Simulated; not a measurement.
# Ga2AsN: what a guessed cell relaxes into

Aim: relax a trial structure of Ga2AsN and see where it ends.

Program: an electronic-structure code. Level of theory: DFT PBE, scalar-relativistic, plane waves, PAW. These are calculated values, not measurements.

1 further run of the same task is left out (it didn't finish).

## Step 1: The system as given

Symmetry: P-4m2, No. 115, tetragonal system. Conventional cell: a = 3.693 Å, b = 3.693 Å, c = 5.223 Å, α = 90.00°, β = 90.00°, γ = 90.00°. Ga (site symmetry 2mm) has 2 As at 2.26 Å and 2 N at 2.26 Å as nearest neighbours. As (site symmetry -4m2) is surrounded by 4 Ga at 2.26 Å. N (site symmetry -4m2) has 4 Ga at 2.26 Å as nearest neighbours.

Structure file:

```cif
data_structure
_symmetry_space_group_name_H-M 'P-4m2'
_symmetry_Int_Tables_number 115
_cell_length_a 3.6934
_cell_length_b 3.6934
_cell_length_c 5.2233
_cell_angle_alpha 90.000
_cell_angle_beta 90.000
_cell_angle_gamma 90.000
_cell_volume 71.25
loop_
_atom_site_label
_atom_site_type_symbol
_atom_site_symmetry_multiplicity
_atom_site_Wyckoff_symbol
_atom_site_fract_x
_atom_site_fract_y
_atom_site_fract_z
_atom_site_occupancy
Ga1 Ga 2 g 0.50000 0.00000 0.75000 1
As1 As 1 a 0.00000 0.00000 0.00000 1
N1 N 1 c 0.50000 0.50000 0.50000 1
```

The start is an ordering of an alloy on its end members' structure types: elements ordered on the sites of the GaAs type, As/N on As (P-4m2, No. 115).

## Step 2: The guess as it stands, on a coarse mesh

Contents of input.yaml:

```yaml
crystal:
  lattice:
    - [3.6934368, 0.0, 0.0]
    - [0.0, 3.6934368, 0.0]
    - [0.0, 0.0, 5.22330841]
  atoms:
    - { symbol: Ga, position: [0.5, 0.0, 0.75] }
    - { symbol: Ga, position: [0.0, 0.5, 0.25] }
    - { symbol: As, position: [0.0, 0.0, 0.0] }
    - { symbol: "N", position: [0.5, 0.5, 0.5] }
basis:
  ecutwfc: 420
kpoints:
  mp_grid: { grid: [6, 6, 4] }
hamiltonian:
  xc: pbe
scf:
  occupations: { method: gaussian, width: 0.1 }
  lower_state_search: "off"
output:
  forces: true
  stress: true
  eigenvalues: true
```

Command:

```bash
$ dft run input.yaml --threads 1 --pin off --max-ram 2560MiB --backend cpu --events-out ev --progress --plain --runs-dir out
```

Output (excerpt; [...] marks lines left out):

```text
[...]
SCF converged after 8 iterations
Free energy (F): -12805.343618 eV
[...]
E sigma→0 (E₀):  -12805.343502 eV
Entropy (-TS):   -0.000231 eV (-0.058 meV/atom)
Fermi energy:    8.137362 eV
[...]
--- Forces (eV/Å), atoms counted from 1 ---
  atom   1  Ga     0.00000000    -0.00000000    -4.30019896
  atom   2  Ga     0.00000000    -0.00000000     4.30019896
  atom   3  As    -0.00000000     0.00000000     0.00000000
  atom   4  N     -0.00000000     0.00000000     0.00000000
[...]
--- Stress (GPa, compression-positive) ---
        3.282001       0.000000       0.000000
        0.000000       3.282001      -0.000000
        0.000000      -0.000000       0.500100
  P = ⅓ Tr σ = 2.3547 GPa (23.547 kbar)
--- Band table (eV; the first three rows and the last of 30) ---
  k-point 0: bands = ["-27.0383", "-27.0383", "-27.0380", "-27.0214", "-27.0126", "-6.7787", "-6.5373", "-6.5373", "-6.5342", "-6.3951", "-6.3798", "-6.3755", "-6.3630", "-6.3630", "-6.3531", "-5.7038", "-3.2670", "1.6240", "5.6072", "5.6072", "7.9135", "7.9968", "7.9968", "8.2521", [...]
[...]
```

It took 3 s on 1 thread of Intel Xeon 6975P-C (Granite Rapids), shared host; peak memory 0.36 GiB.

The probe gives pressure 2.4 GPa, largest force 4.30 eV/Å, gap on this mesh 0.26 eV. A guess like this is first relaxed loosely on the coarse mesh.

## Step 3: Rough relaxation on the coarse mesh

Edit input.yaml of step 2 so:

```diff
@@ -23 +23,6 @@
   eigenvalues: true
+relax:
+  adjacent_minimum: "off"
+  f_tol: 0.04
+  max_steps: 70
+  cell: { stress_tol: 0.4 }
```

Command:

```bash
$ dft run input.yaml --threads 1 --pin off --max-ram 2560MiB --backend cpu --events-out ev --progress --plain --runs-dir out
```

Output:

```text
Warning: RAYON_NUM_THREADS=1 ignored (pool sized by the plan → 1); use --threads N
Engine: dft, x86_64-unknown-linux-gnu
Pseudopotentials: kind: paw
Pseudopotential: Ga, paw, valence charge 13, recommended cutoff 420 eV (normal), Ga.paw
Pseudopotential: As, paw, valence charge 15, recommended cutoff 420 eV (normal), As.paw
Pseudopotential: N, paw, valence charge 5, recommended cutoff 420 eV (normal), N.paw
Functional definition: PBE
  parameter kappa = 0.804
  parameter beta = 0.06672455060314922
  exchange = pbe_x(kappa = kappa, mu = beta*pi^2/3)
  correlation = pbe_c(beta = beta)
Crystal: 4 atoms, lattice volume = 71.254 Å³
Basis set: ecut = 420 eV, 1417 PW (Γ), exchange–correlation on 50×50×72 points (8 copies of the dense FFT grid, shifted against one another)
Bands: 28, of which v1, the nominal top of the filled ones, is band 23 counted from 1 (22 counted from 0)
Symmetry: 8 space group operations
Space group: P-4m2 (ITA 115), of the structure as read, at distance tolerance 4.1e-5 Å
k-points: 30 of 144 (time reversal used)
Non-local potential: Ga, projectors of the file, l = 0: 2, l = 1: 2, l = 2: 3, l = 3: 1
Non-local potential: As, projectors of the file, l = 0: 2, l = 1: 2, l = 2: 3, l = 3: 1
Non-local potential: N, projectors of the file, l = 0: 2, l = 1: 2, l = 2: 1
PAW form: soft (Blöchl's): semilocal exchange-correlation on the pseudo side does not see the compensation charge
PAW one-centre angular grid: Ga, 590 points (default); XC on 64 Gauss nodes
PAW one-centre angular grid: As, 590 points (default); XC on 64 Gauss nodes
PAW one-centre angular grid: N, 110 points (default); XC on 64 Gauss nodes
Initial density: superposition of atomic densities (neutral atoms: chi_scale 0, normalization atom), corrected by the library's trained network
Initial wavefunctions: pseudopotential atomic-orbital guess
Functional: x = pbe(κ = 0.804, μ = 0.2195149727645171), c = pbe(β = 0.06672455060314922)
SCF iter   1: F=—  HF=-12805.343815 eV  |F-HF|=—  |Δ(HF+E_count)|=         —  Δρ=2.09e-3  dr2=3.54e-3  ethr=1.77e-3  ⟨swp⟩=5.4  Hψ=3723  notcnv=0
preconditioner: auto → Resta (q_TF=auto, 2.536 Å⁻¹)  ε∞=4.1  [insulator: Δε(μ)=0.248 eV  Ē_g=14.906 eV  σ=0.100 eV  W_gap=0.91  n_scr=20 (ndim 8)  ℏωp=26.4 eV  f_vac=0.040  D(μ)=0.05/eV (n_scr^D=0)  ε∞_Penn≈4.1]
SCF iter   2: F=—  HF=-12805.343458 eV  |F-HF|=—  |Δ(HF+E_count)|=   3.57e-4  Δρ=1.08e-3  dr2=6.76e-4  ethr=7.69e-6  ⟨swp⟩=2.0  Hψ=1762  notcnv=0
SCF iter   3: F=—  HF=-12805.343455 eV  |F-HF|=—  |Δ(HF+E_count)|=   3.71e-6  Δρ=5.35e-4  dr2=1.61e-4  ethr=1.47e-6  ⟨swp⟩=2.2  Hψ=1259  notcnv=0
SCF iter   4: F=—  HF=-12805.343571 eV  |F-HF|=—  |Δ(HF+E_count)|=   1.16e-4  Δρ=1.45e-4  dr2=1.54e-5  ethr=3.49e-7  ⟨swp⟩=2.0  Hψ=1490  notcnv=0
SCF iter   5: F=—  HF=-12805.343616 eV  |F-HF|=—  |Δ(HF+E_count)|=   4.45e-5  Δρ=6.10e-5  dr2=2.85e-6  ethr=3.34e-8  ⟨swp⟩=2.0  Hψ=1501  notcnv=0
SCF iter   6: F=—  HF=-12805.343618 eV  |F-HF|=—  |Δ(HF+E_count)|=   2.21e-6  Δρ=1.84e-5  dr2=3.58e-7  ethr=6.20e-9  ⟨swp⟩=2.0  Hψ=1492  notcnv=0
SCF iter   7: F=—  HF=-12805.343618 eV  |F-HF|=—  |Δ(HF+E_count)|=   3.05e-7  Δρ=1.62e-5  dr2=1.33e-7  ethr=2.17e-10  ⟨swp⟩=7.5  Hψ=3906  notcnv=0
SCF iter   8: F=-12805.343618 eV  HF=-12805.343618 eV  |F-HF|=8.88e-9  |Δ(HF+E_count)|=   1.23e-7  Δρ=3.14e-6  dr2=7.30e-9  ethr=2.17e-10  ⟨swp⟩=4.2  Hψ=3106  notcnv=0
SCF 1 converged in 8 iterations: F = -12805.343618 eV  dr2 = 7.30e-9
relax step   1: F+E_penalty+E_count = -12805.34361796 eV  Δ(F+E_penalty+E_count) = +0.000e0 eV  max|allowed force component| = 4.300e0 eV/Å  Δτ_max = 0.0000 Å  P = +2.355 GPa  Ω = 71.254 Å³  (8 SCF iters, dr2 threshold 1.00e-7 eV, accepted)
Crystal: 4 atoms, lattice volume = 69.888 Å³
Basis set: ecut = 420 eV, 1377 PW (Γ), exchange–correlation on 50×50×72 points (8 copies of the dense FFT grid, shifted against one another)
Initial density: handed on by an earlier stage of this run
Initial wavefunctions: those handed on with the density
iter 1 solved again at ethr=3.48e-4 eV; its pass at ethr=3.10e-3 eV (dr2=1.60e-1 eV) is discarded
SCF iter   1: F=—  HF=-12806.426160 eV  |F-HF|=—  |Δ(HF+E_count)|=         —  Δρ=2.51e-2  dr2=1.60e-1  ethr=3.48e-4  ⟨swp⟩=1.0  Hψ=4862  notcnv=0
preconditioner: auto → Resta (q_TF=auto, 2.545 Å⁻¹)  ε∞=4.1  [insulator: Δε(μ)=0.456 eV  Ē_g=15.131 eV  σ=0.100 eV  W_gap=0.73  n_scr=20 (ndim 8)  ℏωp=26.7 eV  f_vac=0.030  D(μ)=0.29/eV (n_scr^D=0)  ε∞_Penn≈4.1]
SCF iter   2: F=—  HF=-12806.393989 eV  |F-HF|=—  |Δ(HF+E_count)|=   3.22e-2  Δρ=1.14e-2  dr2=3.93e-2  ethr=3.48e-4  ⟨swp⟩=3.0  Hψ=1518  notcnv=0
SCF iter   3: F=—  HF=-12806.388886 eV  |F-HF|=—  |Δ(HF+E_count)|=   5.10e-3  Δρ=4.89e-3  dr2=1.10e-2  ethr=8.53e-5  ⟨swp⟩=2.4  Hψ=1260  notcnv=0
SCF iter   4: F=—  HF=-12806.388109 eV  |F-HF|=—  |Δ(HF+E_count)|=   7.77e-4  Δρ=8.84e-4  dr2=9.28e-4  ethr=2.39e-5  ⟨swp⟩=2.6  Hψ=1396  notcnv=0
SCF iter   5: F=—  HF=-12806.388353 eV  |F-HF|=—  |Δ(HF+E_count)|=   2.44e-4  Δρ=7.42e-4  dr2=2.88e-4  ethr=2.02e-6  ⟨swp⟩=2.0  Hψ=1395  notcnv=0
SCF iter   6: F=—  HF=-12806.388165 eV  |F-HF|=—  |Δ(HF+E_count)|=   1.88e-4  Δρ=1.33e-4  dr2=1.31e-5  ethr=6.26e-7  ⟨swp⟩=2.0  Hψ=1375  notcnv=0
SCF iter   7: F=—  HF=-12806.388244 eV  |F-HF|=—  |Δ(HF+E_count)|=   7.91e-5  Δρ=3.53e-5  dr2=1.14e-6  ethr=2.84e-8  ⟨swp⟩=2.0  Hψ=1516  notcnv=0
SCF iter   8: F=-12806.388244 eV  HF=-12806.388244 eV  |F-HF|=2.36e-7  |Δ(HF+E_count)|=   8.80e-8  Δρ=1.68e-5  dr2=2.47e-7  ethr=8.70e-10  ⟨swp⟩=7.4  Hψ=4107  notcnv=0
SCF 2 converged in 8 iterations: F = -12806.388244 eV  dr2 = 2.47e-7
relax step   2: F+E_penalty+E_count = -12806.38824446 eV  Δ(F+E_penalty+E_count) = -1.045e0 eV  max|allowed force component| = 1.194e0 eV/Å  Δτ_max = 0.1922 Å  P = -0.985 GPa  Ω = 69.888 Å³  energy of the carried Pulay correction = +1.430e-3 eV  (8 SCF iters, dr2 threshold 4.00e-7 eV, accepted)
Crystal: 4 atoms, lattice volume = 67.982 Å³
Basis set: ecut = 420 eV, 1305 PW (Γ), exchange–correlation on 50×50×72 points (8 copies of the dense FFT grid, shifted against one another)
iter 1 solved again at ethr=1.14e-4 eV; its pass at ethr=3.10e-3 eV (dr2=5.25e-2 eV) is discarded
SCF iter   1: F=—  HF=-12806.492830 eV  |F-HF|=—  |Δ(HF+E_count)|=         —  Δρ=1.30e-2  dr2=5.26e-2  ethr=1.14e-4  ⟨swp⟩=1.0  Hψ=4519  notcnv=0
preconditioner: auto → LDOS  [metal: Δε(μ)=0.050 eV  Ē_g=15.106 eV  σ=0.100 eV  W_gap=0.27  n_scr=20 (ndim 8)  ℏωp=27.0 eV  f_vac=0.025  D(μ)=1.56/eV (n_scr^D=6)  β→1.0]
SCF iter   2: F=—  HF=-12806.486246 eV  |F-HF|=—  |Δ(HF+E_count)|=   6.58e-3  Δρ=4.67e-3  dr2=1.05e-2  ethr=1.14e-4  ⟨swp⟩=2.0  Hψ=1530  notcnv=0
SCF iter   3: F=—  HF=-12806.483718 eV  |F-HF|=—  |Δ(HF+E_count)|=   2.53e-3  Δρ=1.03e-3  dr2=5.45e-4  ethr=2.29e-5  ⟨swp⟩=2.0  Hψ=1366  notcnv=0
SCF iter   4: F=—  HF=-12806.483403 eV  |F-HF|=—  |Δ(HF+E_count)|=   3.15e-4  Δρ=4.18e-4  dr2=1.01e-4  ethr=1.18e-6  ⟨swp⟩=2.0  Hψ=1382  notcnv=0
SCF iter   5: F=—  HF=-12806.483393 eV  |F-HF|=—  |Δ(HF+E_count)|=   9.79e-6  Δρ=1.01e-4  dr2=7.79e-6  ethr=2.20e-7  ⟨swp⟩=2.0  Hψ=1366  notcnv=0
SCF iter   6: F=—  HF=-12806.483397 eV  |F-HF|=—  |Δ(HF+E_count)|=   3.61e-6  Δρ=3.71e-5  dr2=8.98e-7  ethr=1.69e-8  ⟨swp⟩=2.0  Hψ=1032  notcnv=0
SCF iter   7: F=-12806.483397 eV  HF=-12806.483397 eV  |F-HF|=2.03e-8  |Δ(HF+E_count)|=   2.44e-7  Δρ=7.69e-6  dr2=2.44e-8  ethr=8.70e-10  ⟨swp⟩=5.7  Hψ=3693  notcnv=0
SCF 3 converged in 7 iterations: F = -12806.483397 eV  dr2 = 2.44e-8
relax step   3: F+E_penalty+E_count = -12806.48339689 eV  Δ(F+E_penalty+E_count) = -9.515e-2 eV  max|allowed force component| = 6.403e-2 eV/Å  Δτ_max = 0.0869 Å  P = +0.558 GPa  Ω = 67.982 Å³  energy of the carried Pulay correction = +3.472e-3 eV  (7 SCF iters, dr2 threshold 4.00e-7 eV, accepted)
Crystal: 4 atoms, lattice volume = 68.385 Å³
Basis set: ecut = 420 eV, 1313 PW (Γ), exchange–correlation on 50×50×72 points (8 copies of the dense FFT grid, shifted against one another)
iter 1 solved again at ethr=5.90e-6 eV; its pass at ethr=3.10e-3 eV (dr2=2.72e-3 eV) is discarded
SCF iter   1: F=—  HF=-12806.489136 eV  |F-HF|=—  |Δ(HF+E_count)|=         —  Δρ=1.85e-3  dr2=2.54e-3  ethr=5.90e-6  ⟨swp⟩=1.4  Hψ=4079  notcnv=0
preconditioner: auto → LDOS  [metal: Δε(μ)=0.071 eV  Ē_g=15.031 eV  σ=0.100 eV  W_gap=0.38  n_scr=20 (ndim 8)  ℏωp=26.9 eV  f_vac=0.027  D(μ)=1.09/eV (n_scr^D=2)  β→1.0]
SCF iter   2: F=—  HF=-12806.488838 eV  |F-HF|=—  |Δ(HF+E_count)|=   2.98e-4  Δρ=7.82e-4  dr2=3.88e-4  ethr=5.53e-6  ⟨swp⟩=2.0  Hψ=1373  notcnv=0
SCF iter   3: F=—  HF=-12806.488793 eV  |F-HF|=—  |Δ(HF+E_count)|=   4.52e-5  Δρ=1.70e-4  dr2=2.07e-5  ethr=8.42e-7  ⟨swp⟩=2.0  Hψ=1367  notcnv=0
SCF iter   4: F=—  HF=-12806.488791 eV  |F-HF|=—  |Δ(HF+E_count)|=   2.45e-6  Δρ=5.60e-5  dr2=1.82e-6  ethr=4.51e-8  ⟨swp⟩=2.0  Hψ=1379  notcnv=0
SCF iter   5: F=-12806.488789 eV  HF=-12806.488789 eV  |F-HF|=8.25e-8  |Δ(HF+E_count)|=   1.18e-6  Δρ=1.45e-5  dr2=1.10e-7  ethr=8.70e-10  ⟨swp⟩=6.1  Hψ=3973  notcnv=0
SCF 4 converged in 5 iterations: F = -12806.488789 eV  dr2 = 1.10e-7
relax step   4: F+E_penalty+E_count = -12806.48878930 eV  Δ(F+E_penalty+E_count) = -5.392e-3 eV  max|allowed force component| = 1.249e-2 eV/Å  Δτ_max = 0.0064 Å  P = +0.004 GPa  Ω = 68.385 Å³  energy of the carried Pulay correction = +3.036e-3 eV  (5 SCF iters, dr2 threshold 4.00e-7 eV, accepted)
Crystal: 4 atoms, lattice volume = 68.376 Å³
Basis set: ecut = 420 eV, 1337 PW (Γ), exchange–correlation on 50×50×72 points (8 copies of the dense FFT grid, shifted against one another)
iter 1 solved again at ethr=3.91e-7 eV; its pass at ethr=3.10e-3 eV (dr2=1.80e-4 eV) is discarded
SCF iter   1: F=—  HF=-12806.489631 eV  |F-HF|=—  |Δ(HF+E_count)|=         —  Δρ=5.39e-4  dr2=1.79e-4  ethr=3.91e-7  ⟨swp⟩=2.3  Hψ=4069  notcnv=0
preconditioner: auto → LDOS  [metal: Δε(μ)=0.082 eV  Ē_g=15.035 eV  σ=0.100 eV  W_gap=0.44  n_scr=20 (ndim 8)  ℏωp=26.9 eV  f_vac=0.028  D(μ)=0.95/eV (n_scr^D=2)  β→1.0]
SCF iter   2: F=—  HF=-12806.489656 eV  |F-HF|=—  |Δ(HF+E_count)|=   2.54e-5  Δρ=1.20e-4  dr2=8.58e-6  ethr=3.89e-7  ⟨swp⟩=2.1  Hψ=1151  notcnv=0
SCF iter   3: F=—  HF=-12806.489656 eV  |F-HF|=—  |Δ(HF+E_count)|=   2.85e-7  Δρ=5.52e-5  dr2=2.06e-6  ethr=1.86e-8  ⟨swp⟩=2.0  Hψ=1437  notcnv=0
SCF iter   4: F=-12806.489655 eV  HF=-12806.489655 eV  |F-HF|=3.53e-7  |Δ(HF+E_count)|=   6.33e-7  Δρ=2.05e-5  dr2=3.27e-7  ethr=8.70e-10  ⟨swp⟩=3.1  Hψ=3602  notcnv=0
SCF 5 converged in 4 iterations: F = -12806.489655 eV  dr2 = 3.27e-7
relax step   5: F+E_penalty+E_count = -12806.48965483 eV  Δ(F+E_penalty+E_count) = -8.655e-4 eV  max|allowed force component| = 9.960e-3 eV/Å  Δτ_max = 0.0003 Å  P = +0.006 GPa  Ω = 68.376 Å³  energy of the carried Pulay correction = +3.046e-3 eV  (4 SCF iters, dr2 threshold 4.00e-7 eV, accepted)
Initial wavefunctions: pseudopotential atomic-orbital guess (no wavefunctions were taken with the density)
iter 1 solved again at ethr=1.79e-8 eV; its pass at ethr=3.10e-3 eV (dr2=8.25e-6 eV) is discarded
SCF iter   1: F=—  HF=-12806.486875 eV  |F-HF|=—  |Δ(HF+E_count)|=         —  Δρ=1.25e-4  dr2=2.71e-6  ethr=1.79e-8  ⟨swp⟩=2.3  Hψ=5509  notcnv=0
preconditioner: auto → LDOS  [metal: Δε(μ)=0.080 eV  Ē_g=15.036 eV  σ=0.100 eV  W_gap=0.43  n_scr=20 (ndim 8)  ℏωp=26.9 eV  f_vac=0.028  D(μ)=0.97/eV (n_scr^D=2)  β→1.0]
SCF iter   2: F=—  HF=-12806.486918 eV  |F-HF|=—  |Δ(HF+E_count)|=   4.30e-5  Δρ=7.90e-5  dr2=3.47e-6  ethr=5.89e-9  ⟨swp⟩=2.0  Hψ=1533  notcnv=0
SCF iter   3: F=—  HF=-12806.486916 eV  |F-HF|=—  |Δ(HF+E_count)|=   1.93e-6  Δρ=2.08e-5  dr2=1.98e-7  ethr=5.89e-9  ⟨swp⟩=2.0  Hψ=1383  notcnv=0
SCF iter   4: F=—  HF=-12806.486916 eV  |F-HF|=—  |Δ(HF+E_count)|=   2.06e-7  Δρ=4.22e-6  dr2=9.17e-9  ethr=4.31e-10  ⟨swp⟩=2.0  Hψ=1383  notcnv=0
SCF iter   5: F=-12806.486916 eV  HF=-12806.486916 eV  |F-HF|=1.02e-10  |Δ(HF+E_count)|=  5.64e-11  Δρ=6.96e-7  dr2=1.21e-10  ethr=5.57e-12  ⟨swp⟩=4.4  Hψ=3092  notcnv=0
SCF 6 converged in 5 iterations: F = -12806.486916 eV  dr2 = 1.21e-10
relax step   6: F+E_penalty+E_count = -12806.48691581 eV  Δ(F+E_penalty+E_count) = +2.739e-3 eV  max|allowed force component| = 9.916e-3 eV/Å  Δτ_max = 0.0000 Å  P = -0.029 GPa  Ω = 68.376 Å³  stress off target by 8.62e-2 GPa  SCF on the basis re-selected at this cell (its energy is not comparable with the rows above)  (5 SCF iters)
basis re-selected at this cell: Δ(F+E_penalty+E_count) = +2.739e-3 eV, ΔP = -0.035 GPa vs the last step (what re-selecting the basis moved, of the pressure what is left beyond the Pulay correction that the steps carried, after the strain that the cell walked since its last selection, with what the two solves' SCF thresholds leave and, on support functions, any second-order correction that the steps lacked; it is no measure of the basis error at this ecutwfc). This SCF's stress stands 8.62e-2 GPa from its target on what of the cell is left free (relax.cell.stress_tol is 4.00e-1 GPa) and its largest allowed force component is 9.92e-3 eV/Å (relax.f_tol is 4.00e-2 eV/Å): within both
SCF converged after 5 iterations
Free energy (F): -12806.486916 eV
Harris-Foulkes:  -12806.486916 eV  (|F-HF|=1.02e-10)
Internal energy: -12806.482043 eV  (E = F + TS)
E sigma→0 (E₀):  -12806.484479 eV
Entropy (-TS):   -0.004873 eV (-1.218 meV/atom)
Fermi energy:    9.166917 eV
--- Per-component energies (eV) ---
  E_band       = -323.893518
  E_kinetic    = 462.056966
  E_local      = -5816.283538  (includes V_loc(G=0)·N_el)
  E_nonlocal   = 228.124078
  E_hartree    = 2844.277270
  E_xc         = -275.922463
  E_vxc        = -269.797081  (∫ρ·V_xc dr)
  E_paw        = -5944.083288  (= ΣΔE_a)
  E_vpaw       = -616.548128  (= ΣTr[D̂ρ^β])
  E_aug_tail   = -0.000192  (compensation charges beyond the density's cutoff)
  E_ewald      = -4304.650875
  E_smearing   = -0.004873  (= −TS)
  E_closure    = 0.000000  (closes the sum)
  Σ components = -12806.486916   (vs F -12806.486916, Δ=0.00e0)
--- Forces (eV/Å), atoms counted from 1 ---
  atom   1  Ga    -0.00000000     0.00000000     0.00991641
  atom   2  Ga    -0.00000000     0.00000000    -0.00991641
  atom   3  As     0.00000000    -0.00000000     0.00000000
  atom   4  N      0.00000000     0.00000000     0.00000000
  max |Σ_I F_I| component: 2.00e-16 eV/Å
--- Stress (GPa, compression-positive) ---
       -0.000878       0.000000       0.000000
        0.000000      -0.000878       0.000000
        0.000000       0.000000      -0.086182
  P = ⅓ Tr σ = -0.0293 GPa (-0.293 kbar)
--- Band table (eV; the first three rows and the last of 30) ---
  k-point 0: bands = ["-25.8146", "-25.8129", "-25.8129", "-25.7749", "-25.7617", "-6.7169", "-5.8625", "-5.8625", "-5.8350", "-5.7733", "-5.7459", "-5.7245", "-5.7245", "-5.7147", "-5.6617", "-5.3953", "-2.1673", "2.2501", "5.4296", "5.4296", "7.9106", "8.3309", "9.1366", "9.1366", "11.7509", "12.1571", "14.6788", "14.6788"]
  k-point 1: bands = ["-25.8146", "-25.8129", "-25.8129", "-25.7749", "-25.7617", "-6.7065", "-5.8547", "-5.8547", "-5.8499", "-5.7911", "-5.7510", "-5.7341", "-5.7341", "-5.7133", "-5.6631", "-5.2098", "-2.6156", "2.8881", "5.5597", "5.5597", "6.5542", "8.7983", "8.7983", "9.7182", "12.0111", "12.5597", "13.8034", "15.0407"]
  k-point 2: bands = ["-25.8146", "-25.8129", "-25.8129", "-25.7749", "-25.7617", "-6.6965", "-5.8682", "-5.8455", "-5.8455", "-5.7895", "-5.7586", "-5.7450", "-5.7450", "-5.7119", "-5.6646", "-4.9908", "-3.0611", "3.6863", "5.6010", "5.7116", "5.7116", "8.4611", "8.4611", "10.9458", "11.6566", "13.0756", "13.5761", "15.4012"]
  k-point 29: bands = ["-25.8140", "-25.8140", "-25.8121", "-25.7679", "-25.7639", "-6.5590", "-5.9690", "-5.8792", "-5.7855", "-5.7855", "-5.7250", "-5.7250", "-5.6824", "-5.6824", "-5.6794", "-4.0181", "-0.7135", "2.3043", "2.3043", "4.9702", "5.1241", "5.1241", "5.3801", "13.0684", "13.1155", "13.1155", "14.4675", "15.4378"]
--- Relaxed structure (5 steps of the walk, 5 accepted, 1 SCFs on fresh bases) ---
  F+E_penalty+E_count = -12806.48691581 eV   max|allowed force component| = 9.916e-3 eV/Å   (the final SCF, on the basis selected at the relaxed cell)
  cell:  # Å, volume = 68.3760 Å³
    - [3.6432311863772866, 1.2868563893674301e-33, -2.7703259502467563e-18]
    - [5.147425557469721e-34, 3.6432311863772866, -6.176910668963664e-33]
    - [-3.9178325277868816e-18, -8.735470834377519e-33, 5.151458823996902]
  atoms:
    - { symbol: Ga, position: [0.5, 2.659377498045967e-33, 0.697857052659924] }
    - { symbol: Ga, position: [-2.046731208109101e-18, 0.5, 0.3021429473400759] }
    - { symbol: As, position: [3.37636652938189e-33, -1.0950377933130451e-33, -3.321120140361015e-18] }
    - { symbol: N, position: [0.5, 0.5, 0.49999999999999994] }
```

Run time: 18 s. Hardware: 1 thread of Intel Xeon 6975P-C (Granite Rapids), shared host; peak memory 0.38 GiB.

Relaxation path:

| step | E - E(step 1) (eV/cell) | largest force component (eV/Å) | pressure (GPa) | volume (Å³) |
| --- | --- | --- | --- | --- |
| 1 | 0.0000 | 4.3002 | 2.35 | 71.25 |
| 2 | -1.0446 | 1.1944 | -0.98 | 69.89 |
| 3 | -1.1398 | 0.0640 | 0.56 | 67.98 |
| 4 | -1.1452 | 0.0125 | 0.00 | 68.39 |
| 5 | -1.1460 | 0.0100 | 0.01 | 68.38 |
| 6 | -1.1433 | 0.0099 | -0.03 | 68.38 |

Step 1 is the start. Step 6 repeats the geometry before it on a plane-wave basis chosen anew for that cell, so its energy need not be comparable with the rows above.

|  | before | after | change |
| --- | --- | --- | --- |
| a (Å) | 3.693 | 3.643 | -1.4 % |
| b (Å) | 3.693 | 3.643 | -1.4 % |
| c (Å) | 5.223 | 5.151 | -1.4 % |
| volume (Å³/atom) | 17.81 | 17.09 | -4.0 % |
| shortest distance (Å) | 2.262 | 2.087 | -7.7 % |
| space group (0.01 Å) | P-4m2 | P-4m2 | same |

Forces and stress were held to the start's 8 operations: a distortion of lower symmetry was not tested.

(Continued in part 2 of 2.)
